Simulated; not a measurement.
**GdInCu4 (F-43m): the equilibrium volume**

At what volume is GdInCu4 (F-43m) free of pressure?

Program: an electronic-structure code. Level of theory: DFT PBE, scalar-relativistic, plane waves, PAW. These are calculated values, not measurements.

**1. Starting point**

It takes space group F-43m (No. 216, cubic). Conventional cell: a = 7.229 Å, b = 7.229 Å, c = 7.229 Å, α = 90.00°, β = 90.00°, γ = 90.00°. Around Cu (site symmetry 3m) lie 6 Cu at 2.55 to 2.57 Å and 3 In at 3.00 Å and 3 Gd at 3.00 Å. Around Gd (site symmetry -43m) lie 12 Cu at 3.00 Å and 4 In at 3.13 Å. In (site symmetry -43m) has 12 Cu at 3.00 Å and 4 Gd at 3.13 Å in its first shell of neighbours.

Coordinates:

```
Cu Gd In
1.0
     0.00000    3.61469    3.61469
     3.61469    0.00000    3.61469
     3.61469    3.61469    0.00000
Cu Gd In
4 1 1
Direct
  0.62452 0.12645 0.62452
  0.62452 0.62452 0.12645
  0.62452 0.62452 0.62452
  0.12645 0.62452 0.62452
  0.00000 0.00000 0.00000
  0.25000 0.25000 0.25000
```

Starting moments: Gd 7.00 μB.

**2. The first run (PBE, 4×4×4 mesh)**

input.yaml

```yaml
crystal:
  lattice:
    - [0.0, 3.61469484, 3.61469484]
    - [3.61469484, 0.0, 3.61469484]
    - [3.61469484, 3.61469484, 0.0]
  atoms:
    - { symbol: Cu, position: [0.62451738, 0.12644786, 0.62451738] }
    - { symbol: Cu, position: [0.62451738, 0.62451738, 0.12644786] }
    - { symbol: Cu, position: [0.62451738, 0.62451738, 0.62451738] }
    - { symbol: Cu, position: [0.12644786, 0.62451738, 0.62451738] }
    - { symbol: Gd, position: [0.0, 0.0, 0.0], spin: 7.0 }
    - { symbol: In, position: [0.25, 0.25, 0.25] }
basis:
  ecutwfc: 420
kpoints:
  mp_grid: { grid: [4, 4, 4] }
hamiltonian:
  xc: pbe
scf:
  occupations: { method: gaussian, width: 0.1 }
  lower_state_search: "off"
output:
  forces: true
  stress: true
  eigenvalues: true
  populations: true
  hubbard: { sites: [{ species: Gd, l: f }] }
magnetization:
  spin_polarized: true
```

Command:

```sh
$ dft run input.yaml --threads 8 --pin off --max-ram 14336MiB --backend cpu --events-out ev --progress --plain --runs-dir out
```

The program printed:

```text
Warning: RAYON_NUM_THREADS=8 ignored (pool sized by the plan → 8); use --threads N
Gd: projections on atomic orbitals take those of the free atom [Kr 4d10] 4f7 5s2 5p6 5d1 6s2, of charge +0.00 (hamiltonian.pseudopotentials.projection_atoms); the dataset's partial waves leave at most 2.5e-4 of an orbital's norm unspanned inside its sphere
Engine: dft, aarch64-unknown-linux-gnu
Pseudopotentials: kind: paw
Pseudopotential: Cu, paw, valence charge 19, recommended cutoff 420 eV (normal), Cu.paw
Pseudopotential: Gd, paw, valence charge 18, recommended cutoff 420 eV (normal), Gd.paw
Pseudopotential: In, paw, valence charge 13, recommended cutoff 420 eV (normal), In.paw
Functional definition: PBE
  parameter kappa = 0.804
  parameter beta = 0.06672455060314922
  exchange = pbe_x(kappa = kappa, mu = beta*pi^2/3)
  correlation = pbe_c(beta = beta)
Crystal: 6 atoms, lattice volume = 94.459 Å³
Basis set: ecut = 420 eV, 1837 PW (Γ), exchange–correlation on 72×72×72 points (8 copies of the dense FFT grid, shifted against one another)
Bands: 69, of which v1, the nominal top of the filled ones, is band 54 counted from 1 (53 counted from 0)
Symmetry: 24 space group operations
Space group: F-43m (ITA 216), of the structure as read, at distance tolerance 4.6e-5 Å
Magnetic group: BNS 216.74 (UNI 1576), of the structure as read, at distance tolerance 4.6e-5 Å
k-points: 8 of 64 (time reversal used)
Non-local potential: Cu, projectors of the file, l = 0: 3, l = 1: 2, l = 2: 3, l = 3: 1
Non-local potential: Gd, projectors of the file, l = 0: 3, l = 1: 2, l = 2: 2, l = 3: 3
Non-local potential: In, projectors of the file, l = 0: 2, l = 1: 2, l = 2: 2, l = 3: 2
PAW form: soft (Blöchl's): semilocal exchange-correlation on the pseudo side does not see the compensation charge
PAW one-centre angular grid: Cu, 590 points (default); XC on 64 Gauss nodes
PAW one-centre angular grid: Gd, 590 points (default); XC on 64 Gauss nodes
PAW one-centre angular grid: In, 590 points (default); XC on 64 Gauss nodes
Initial density: superposition of atomic densities (chi_scale 0.1, normalization cell, long waves kept (reshape's long-wave potential 0.00 eV rms))
Starting moments: Σ|m| = 7 μB on 1 of 6 sites
Initial wavefunctions: pseudopotential atomic-orbital guess
Functional: x = pbe(κ = 0.804, μ = 0.2195149727645171), c = pbe(β = 0.06672455060314922)
SCF iter   1: F=—  HF=-41468.056274 eV  |F-HF|=—  |Δ(HF+E_count)|=         —  Δρ=6.05e-1 (↑4.20e-1 ↓6.05e-1)  dr2=1.01e3  dr2_m=2.53e1  M=0.621 μB ∫|m|=1.566 μB  β_m=0.02  ethr=3.10e-3  ⟨swp⟩=5.5  Hψ=3487  notcnv=0  defer=6
Mixer restart at iter 1: flushing history
preconditioner: auto → Kerker (q_TF=auto, 2.786 Å⁻¹)  [metal: Δε(μ)=0.013 eV  Ē_g=9.634 eV  σ=0.100 eV  W_gap=0.07  n_scr=26 (ndim 8)  ℏωp=32.6 eV  f_vac=0.000  D(μ)=17.95/eV (n_scr^D=330)]
spin=Collinear: Kerker preconditioning applied to the charge; magnetization (m = ρ↑ − ρ↓) channel mixes plain (no charge-response kernel on spin).
SCF iter   2: F=—  HF=-41447.802638 eV  |F-HF|=—  |Δ(HF+E_count)|=    2.03e1  Δρ=5.43e-1 (↑3.58e-1 ↓5.43e-1)  dr2=7.89e2  dr2_m=2.20e1  M=0.797 μB ∫|m|=1.438 μB  β_m=0.03  ethr=3.10e-3  ⟨swp⟩=2.1  Hψ=1802  notcnv=0  defer=103
Mixer restart at iter 2: flushing history
SCF iter   3: F=—  HF=-41436.899902 eV  |F-HF|=—  |Δ(HF+E_count)|=    1.09e1  Δρ=2.00e-1 (↑1.88e-1 ↓2.00e-1)  dr2=5.98e1  dr2_m=1.63e1  M=6.999 μB ∫|m|=7.309 μB  β_m=0.38  ethr=3.10e-3  ⟨swp⟩=2.9  Hψ=1888  notcnv=0  defer=105
Mixer restart at iter 3: flushing history
SCF iter   4: F=—  HF=-41432.583816 eV  |F-HF|=—  |Δ(HF+E_count)|=    4.32e0  Δρ=1.41e-1 (↑1.04e-1 ↓1.41e-1)  dr2=1.47e1  dr2_m=9.33e0  M=7.149 μB ∫|m|=7.453 μB  β_m=0.16  ethr=3.10e-3  ⟨swp⟩=2.3  Hψ=2061  notcnv=0  defer=91
Mixer restart at iter 4: flushing history
SCF iter   5: F=—  HF=-41431.814315 eV  |F-HF|=—  |Δ(HF+E_count)|=   7.70e-1  Δρ=1.21e-1 (↑8.76e-2 ↓1.21e-1)  dr2=1.14e1  dr2_m=6.76e0  M=7.145 μB ∫|m|=7.381 μB  β_m=0.27  ethr=3.10e-3  ⟨swp⟩=2.0  Hψ=1330  notcnv=0  defer=98
Mixer restart at iter 5: flushing history
SCF iter   6: F=—  HF=-41430.852513 eV  |F-HF|=—  |Δ(HF+E_count)|=   9.62e-1  Δρ=9.31e-2 (↑6.58e-2 ↓9.31e-2)  dr2=7.77e0  dr2_m=3.78e0  M=7.127 μB ∫|m|=7.277 μB  β_m=0.48  ethr=3.10e-3  ⟨swp⟩=2.0  Hψ=1170  notcnv=0  defer=98
Mixer restart at iter 6: flushing history
SCF iter   7: F=—  HF=-41429.866894 eV  |F-HF|=—  |Δ(HF+E_count)|=   9.86e-1  Δρ=5.50e-2 (↑3.84e-2 ↓5.50e-2)  dr2=4.25e0  dr2_m=1.09e0  M=7.077 μB ∫|m|=7.140 μB  β_m=1.00  ethr=3.10e-3  ⟨swp⟩=2.1  Hψ=1825  notcnv=0  defer=103
SCF iter   8: F=—  HF=-41429.423588 eV  |F-HF|=—  |Δ(HF+E_count)|=   4.43e-1  Δρ=2.06e-2 (↑1.22e-2 ↓2.06e-2)  dr2=8.10e-1  dr2_m=5.16e-2  M=7.070 μB ∫|m|=7.144 μB  β_m=0.30  ethr=3.10e-3  ⟨swp⟩=2.4  Hψ=1684  notcnv=0  defer=101
Mixer restart at iter 8: flushing history
spin-set hold released at iteration 8 (site moments contracting): the magnetisation degrees of freedom join the quasi-Newton model from the next iteration; the mixer history was flushed
SCF iter   9: F=—  HF=-41430.891462 eV  |F-HF|=—  |Δ(HF+E_count)|=    1.47e0  Δρ=1.24e-2 (↑7.65e-3 ↓1.24e-2)  dr2=2.42e-1  dr2_m=2.44e-2  M=7.044 μB ∫|m|=7.111 μB  β_m=0.65  ethr=7.57e-4  ⟨swp⟩=2.2  Hψ=1901  notcnv=0  defer=109
SCF iter  10: F=—  HF=-41432.710073 eV  |F-HF|=—  |Δ(HF+E_count)|=    1.82e0  Δρ=1.62e-2 (↑1.49e-2 ↓1.62e-2)  dr2=5.96e-1  dr2_m=4.20e-3  M=7.080 μB ∫|m|=7.180 μB  β_m=0.52  ethr=2.26e-4  ⟨swp⟩=3.2  Hψ=2269  notcnv=0  defer=105
SCF iter  11: F=—  HF=-41432.437173 eV  |F-HF|=—  |Δ(HF+E_count)|=   2.73e-1  Δρ=9.11e-3 (↑7.30e-3 ↓9.11e-3)  dr2=1.79e-1  dr2_m=4.07e-3  M=7.060 μB ∫|m|=7.140 μB  β_m=0.72  ethr=2.26e-4  ⟨swp⟩=2.5  Hψ=2159  notcnv=0  defer=105
SCF iter  12: F=—  HF=-41432.425579 eV  |F-HF|=—  |Δ(HF+E_count)|=   1.16e-2  Δρ=2.22e-3 (↑1.54e-3 ↓2.22e-3)  dr2=8.81e-3  dr2_m=2.52e-4  M=7.040 μB ∫|m|=7.096 μB  β_m=0.67  ethr=1.68e-4  ⟨swp⟩=2.2  Hψ=1895  notcnv=0  defer=113
SCF iter  13: F=—  HF=-41432.410292 eV  |F-HF|=—  |Δ(HF+E_count)|=   1.53e-2  Δρ=8.28e-4 (↑4.36e-4 ↓8.28e-4)  dr2=5.67e-4  dr2_m=1.66e-4  M=7.051 μB ∫|m|=7.111 μB  β_m=0.72  ethr=8.24e-6  ⟨swp⟩=2.6  Hψ=1945  notcnv=0  defer=113
SCF iter  14: F=—  HF=-41432.411909 eV  |F-HF|=—  |Δ(HF+E_count)|=   1.62e-3  Δρ=4.75e-4 (↑3.16e-4 ↓4.75e-4)  dr2=3.54e-4  dr2_m=1.79e-5  M=7.051 μB ∫|m|=7.110 μB  β_m=0.86  ethr=5.30e-7  ⟨swp⟩=2.1  Hψ=1873  notcnv=0  defer=113
SCF iter  15: F=—  HF=-41432.412123 eV  |F-HF|=—  |Δ(HF+E_count)|=   2.13e-4  Δρ=1.46e-4 (↑8.81e-5 ↓1.46e-4)  dr2=4.24e-5  dr2_m=2.35e-6  M=7.050 μB ∫|m|=7.107 μB  β_m=0.93  ethr=3.30e-7  ⟨swp⟩=2.0  Hψ=1589  notcnv=0  defer=113
SCF iter  16: F=—  HF=-41432.412136 eV  |F-HF|=—  |Δ(HF+E_count)|=   1.29e-5  Δρ=5.89e-5 (↑5.89e-5 ↓5.31e-5)  dr2=7.62e-6  dr2_m=7.26e-8  M=7.049 μB ∫|m|=7.107 μB  β_m=0.96  ethr=3.96e-8  ⟨swp⟩=2.1  Hψ=1553  notcnv=0  defer=113
SCF iter  17: F=—  HF=-41432.412135 eV  |F-HF|=—  |Δ(HF+E_count)|=   8.96e-7  Δρ=1.34e-5 (↑1.34e-5 ↓1.29e-5)  dr2=6.40e-7  dr2_m=6.53e-9  M=7.050 μB ∫|m|=7.107 μB  β_m=0.98  ethr=7.12e-9  ⟨swp⟩=2.0  Hψ=1739  notcnv=0  defer=113
SCF iter  18: F=-41432.412135 eV  HF=-41432.412135 eV  |F-HF|=7.25e-8  |Δ(HF+E_count)|=   2.20e-8  Δρ=8.23e-6 (↑5.04e-6 ↓8.23e-6)  dr2=9.86e-8  dr2_m=8.74e-9  M=7.050 μB ∫|m|=7.107 μB  ethr=9.35e-11  ⟨swp⟩=9.8  Hψ=5616  notcnv=0
SCF 1 converged in 18 iterations: F = -41432.412135 eV  dr2 = 9.86e-8
SCF converged after 18 iterations
Magnetization: 7.0496 μB (57.0248 up, 49.9752 down)
Absolute magnetization: 7.1170 μB (∫|ρ↑−ρ↓|, with the PAW one-centre terms)
Spin contamination: 0.0236 ħ² per cell (⟨S²⟩ above its minimum at these occupations)
Per-site moments (μB) at R_I (Å): [(5.588982136556675e-5, 1.0502690199982705), (5.5889821366106585e-5, 1.0502690199982705), (5.5889821365857646e-5, 1.0502690199982705), (5.588982136521623e-5, 1.0502690199982705), (6.942881990083777, 1.2367593654771), (-0.005739053748230899, 1.2358914774442116)]
Free energy (F): -41432.412135 eV
Harris-Foulkes:  -41432.412135 eV  (|F-HF|=7.25e-8)
Internal energy: -41432.405945 eV  (E = F + TS)
E sigma→0 (E₀):  -41432.409040 eV
Entropy (-TS):   -0.006189 eV (-1.032 meV/atom)
Fermi energy:    15.891046 eV
--- Per-component energies (eV) ---
  E_band       = -1438.072634
  E_kinetic    = 1849.810492
  E_local      = -21100.820944  (includes V_loc(G=0)·N_el)
  E_nonlocal   = 2211.551955
  E_hartree    = 9315.469389
  E_xc         = -809.356429
  E_vxc        = -818.012170  (∫ρ·V_xc dr)
  E_paw        = -17253.965350  (= ΣΔE_a)
  E_vpaw       = -2211.588773  (= ΣTr[D̂ρ^β])
  E_aug_tail   = 0.001137  (compensation charges beyond the density's cutoff)
  E_ewald      = -15645.096197
  E_smearing   = -0.006189  (= −TS)
  E_closure    = 0.000000  (closes the sum)
  Σ components = -41432.412135   (vs F -41432.412135, Δ=0.00e0)
--- Forces (eV/Å), atoms counted from 1 ---
  atom   1  Cu     0.01880076    -0.01880076     0.01880076
  atom   2  Cu     0.01880076     0.01880076    -0.01880076
  atom   3  Cu    -0.01880076    -0.01880076    -0.01880076
  atom   4  Cu    -0.01880076     0.01880076     0.01880076
  atom   5  Gd     0.00000000    -0.00000000    -0.00000000
  atom   6  In    -0.00000000    -0.00000000    -0.00000000
  max |Σ_I F_I| component: 6.48e-17 eV/Å
--- Stress (GPa, compression-positive) ---
        2.866524      -0.000000      -0.000000
       -0.000000       2.866524       0.000000
       -0.000000       0.000000       2.866524
  P = ⅓ Tr σ = 2.8665 GPa (28.665 kbar)
--- Band table (eV; the first three rows and the last of 16) ---
  k-point 0 ↑: bands = ["-96.9271", "-96.9180", "-96.9180", "-96.9180", "-54.3238", "-54.3238", "-54.3238", "-54.3213", "-54.3213", "-54.3069", "-54.2911", "-54.2911", "-54.2911", "-54.2231", "-54.2231", "-54.2231", "-29.0903", "-6.6006", "-6.6006", "-6.6006", "1.4561", "1.4561", "1.4561", "1.4599", "1.4599", "6.7915", "10.8540", "11.2831", "11.2831", "11.2831", "11.4349", "11.4349", "11.4349", "11.4444", "11.6900", "11.6900", "11.6900", "11.9370", "11.9370", "11.9370", "12.2000", "12.2000", "13.3300", "13.3300", "13.3300", "13.3738", "13.3738", "13.4080", "13.4080", "13.4080", "14.1108", "14.1108", "14.1108", "14.4914", "14.4914", "14.4914", "15.1919", "15.9134", "15.9134", "17.0530", "18.6116", "18.6116", "18.6116", "21.6502", "21.6502", "21.6502", "23.2814", "23.2814", "23.2814"]
  k-point 1 ↑: bands = ["-96.9261", "-96.9190", "-96.9180", "-96.9180", "-54.3226", "-54.3226", "-54.3226", "-54.3177", "-54.3177", "-54.2980", "-54.2950", "-54.2950", "-54.2911", "-54.2333", "-54.2240", "-54.2240", "-29.0900", "-6.6140", "-6.6013", "-6.6013", "1.4438", "1.4503", "1.4503", "1.4639", "1.4639", "7.4175", "10.5734", "11.3015", "11.3271", "11.3271", "11.3985", "11.3985", "11.4307", "11.4310", "11.5449", "11.7301", "11.7301", "11.9338", "12.1254", "12.1254", "12.3322", "12.3322", "13.0237", "13.0774", "13.0774", "13.1983", "13.1983", "13.3070", "13.3242", "13.4089", "13.4089", "13.6347", "13.6347", "14.1108", "14.7527", "14.7527", "15.1958", "16.3257", "16.3257", "17.8345", "18.6359", "18.7763", "18.7763", "21.1486", "21.1486", "22.1800", "23.5282", "23.5282", "24.0132"]
  k-point 2 ↑: bands = ["-96.9248", "-96.9203", "-96.9180", "-96.9180", "-54.3224", "-54.3224", "-54.3219", "-54.3088", "-54.3088", "-54.3032", "-54.3032", "-54.2911", "-54.2835", "-54.2486", "-54.2250", "-54.2250", "-29.0897", "-6.6272", "-6.6020", "-6.6020", "1.4295", "1.4528", "1.4528", "1.4599", "1.4599", "8.7388", "9.3607", "11.3334", "11.3564", "11.3564", "11.4017", "11.4154", "11.4154", "11.4272", "11.6526", "11.7659", "11.7659", "12.0524", "12.2680", "12.2680", "12.5557", "12.6054", "12.6710", "12.6710", "12.7576", "12.7576", "12.7731", "12.7731", "13.3185", "13.3851", "13.3851", "13.4870", "13.4870", "14.1107", "15.0277", "15.0835", "15.0835", "16.8392", "17.0902", "17.0902", "17.5561", "17.5561", "21.4077", "22.3240", "22.3240", "22.4517", "23.4266", "23.4266", "24.8376"]
  k-point 7 ↓: bands = ["-96.9226", "-96.9221", "-96.9178", "-96.9178", "-54.3206", "-54.3206", "-54.3157", "-54.3155", "-54.3077", "-54.3062", "-54.3002", "-54.3000", "-54.2648", "-54.2609", "-54.2253", "-54.2253", "-26.0344", "-4.4329", "-4.4300", "-4.4172", "1.4370", "1.4384", "1.4409", "1.4609", "1.4665", "9.4897", "10.2674", "10.7662", "11.5212", "12.1186", "12.2123", "12.2240", "12.2835", "12.3363", "12.4435", "12.5285", "12.5654", "12.7518", "12.7889", "12.8351", "12.9585", "13.1793", "13.2141", "13.2153", "13.2528", "13.6118", "13.6476", "13.7512", "14.1237", "15.9305", "16.5012", "16.5859", "16.5896", "16.5905", "16.6091", "16.6581", "16.7693", "17.3929", "17.7009", "18.1853", "18.5840", "20.1047", "21.4625", "21.4954", "22.8650", "23.3170", "23.5801", "23.7966", "25.6710"]
--- Löwdin populations: 6 sites ---
  site symbol       q [e]    m [muB]
     0     Cu     18.5704    -0.0042
     1     Cu     18.5704    -0.0042
     2     Cu     18.5704    -0.0042
     3     Cu     18.5704    -0.0042
     4     Gd     18.1833     7.0827
     5     In     13.9740    -0.0174
  spilling = 0.005243 (of n_electrons = 107.000000)
--- Occupation matrices: 1 shell (Löwdin-built; ε = 2.00e-2, provisional) ---
  Gd4 f_4F: site group Td (-43m)
  Gd4 f_4F up     Tr n = 6.9945  λ = 0.999 0.999 0.999 0.999 0.999 0.999 0.999  [7× z3 0.14 (T1 0.43) T1(0.43)]
  Gd4 f_4F dn     Tr n = 0.1474  λ = 0.017 0.021 0.021 0.021 0.023 0.023 0.023  [7× z3 0.14 (T1 0.43) T1(0.43)]
  Tr n, λ and their labels are of the run-group-symmetrised matrices; stabiliser: 24 of 48 elements of G0×{1,Θ} (closed), max defect 3.8e-15 at τ = 4.2e-3
```

Wall time 4.4 s (8 threads of Arm Neoverse V1, shared host); peak memory 0.61 GiB.

Result: volume 15.743 Å³/atom, pressure 2.87 GPa, metallic, spin moments in the atoms' spheres Gd 6.94 μB.

[end of part 1 of 2]
